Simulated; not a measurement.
# Ta3H: the cost of one run

Computed with an electronic-structure code (DFT PBE, scalar-relativistic, plane waves, PAW, unless a step's input says otherwise).

5 further runs of the same task are left out: 1 for a known fault of the program, 2 that didn't finish, 2 set aside as unsound or not needed.

**1. The structure to begin with**

The structure is trigonal, space group P3m1 (No. 156). The conventional cell has a = 2.986 Å, b = 2.986 Å, c = 20.308 Å, α = 90.00°, β = 90.00°, γ = 120.00°. Ta (site symmetry 3m) is surrounded by 9 Ta at 2.96 to 2.99 Å. Ta (site symmetry 3m) has 12 Ta at 2.96 to 2.99 Å in its first shell of neighbours. Ta (site symmetry 3m) is surrounded by 3 H at 2.00 Å. H (site symmetry 3m) has 3 Ta at 2.00 Å in its first shell of neighbours.

As a file:

```xyz
4
Lattice="2.9862 0.0000 0.0000 -1.4931 2.5861 0.0000 0.0000 0.0000 20.3076" Properties=species:S:1:pos:R:3 pbc="T T T"
Ta    1.4931    0.8620    4.0000
Ta    0.0000    1.7241    6.4035
Ta    0.0000    0.0000    8.8076
H     1.4931    0.8620    9.8294
```


**4. Plan of the scan**

Atoms count from 1 in the order of the input.

H is moved over the surface cell; relaxed at each place: the height of the adsorbate's atoms; substrate rigid; the origin of the map has the adsorbate above Ta3.

The axes are (1) position of H4 along the first surface vector, from above Ta3: 6 values from 0.000 to 0.833, periodic; (2) position of H4 along the second surface vector, from above Ta3: 6 values from 0.000 to 0.833, periodic.

Relaxed at each point: the height of the adsorbate's atoms; substrate rigid. Points are written as (first, second).

The two vectors of the plane (Å): (2.986, 0.000, 0.000); (-1.493, 2.586, 0.000).

(The set-up runs are not shown.)

**5. The run at (0/6, 0/6) of the map's two axes**

Input file input.yaml:

```yaml
crystal:
  lattice:
    - [2.9861803526, 0.0, 0.0]
    - [-1.4930901763, 2.5861080456, 0.0]
    - [0.0, 0.0, 20.3075821516]
  atoms:
    - { symbol: Ta, position: [0.6666666667, 0.3333333333, 0.1969707654] }
    - { symbol: Ta, position: [0.3333333333, 0.6666666667, 0.3153261455] }
    - { symbol: Ta, position: [0.0, 0.0, 0.4337090495] }
    - { symbol: H, position: [0.0, 0.0, 0.533179286] }
basis:
  ecutwfc: 420
kpoints:
  mp_grid: { grid: [9, 9, 1] }
hamiltonian:
  xc: pbe
  pseudopotentials: { kind: paw, paw: { folder: soft_1 } }
scf:
  occupations: { method: gaussian, width: 0.1 }
output:
  forces: true
  eigenvalues: true
relax:
  adjacent_minimum: "off"
  f_tol: 0.025
  max_steps: 16
  constraints: [{ sites: [0, 1, 2] }, { sites: [3], fix: xy }]
efield:
  axis: 3
  dipole_correction: true
  ramp_width: 0.04
```

Run with:

```bash
$ dft run input.yaml --threads 1 --pin off --max-ram 3072MiB --backend cpu --events-out ev --progress --plain --runs-dir out
```

**Question.** How long does this run take on 1 thread of Arm Neoverse V2, shared host, and how much memory does it need?

About 19 s, with a peak of 0.34 GiB.
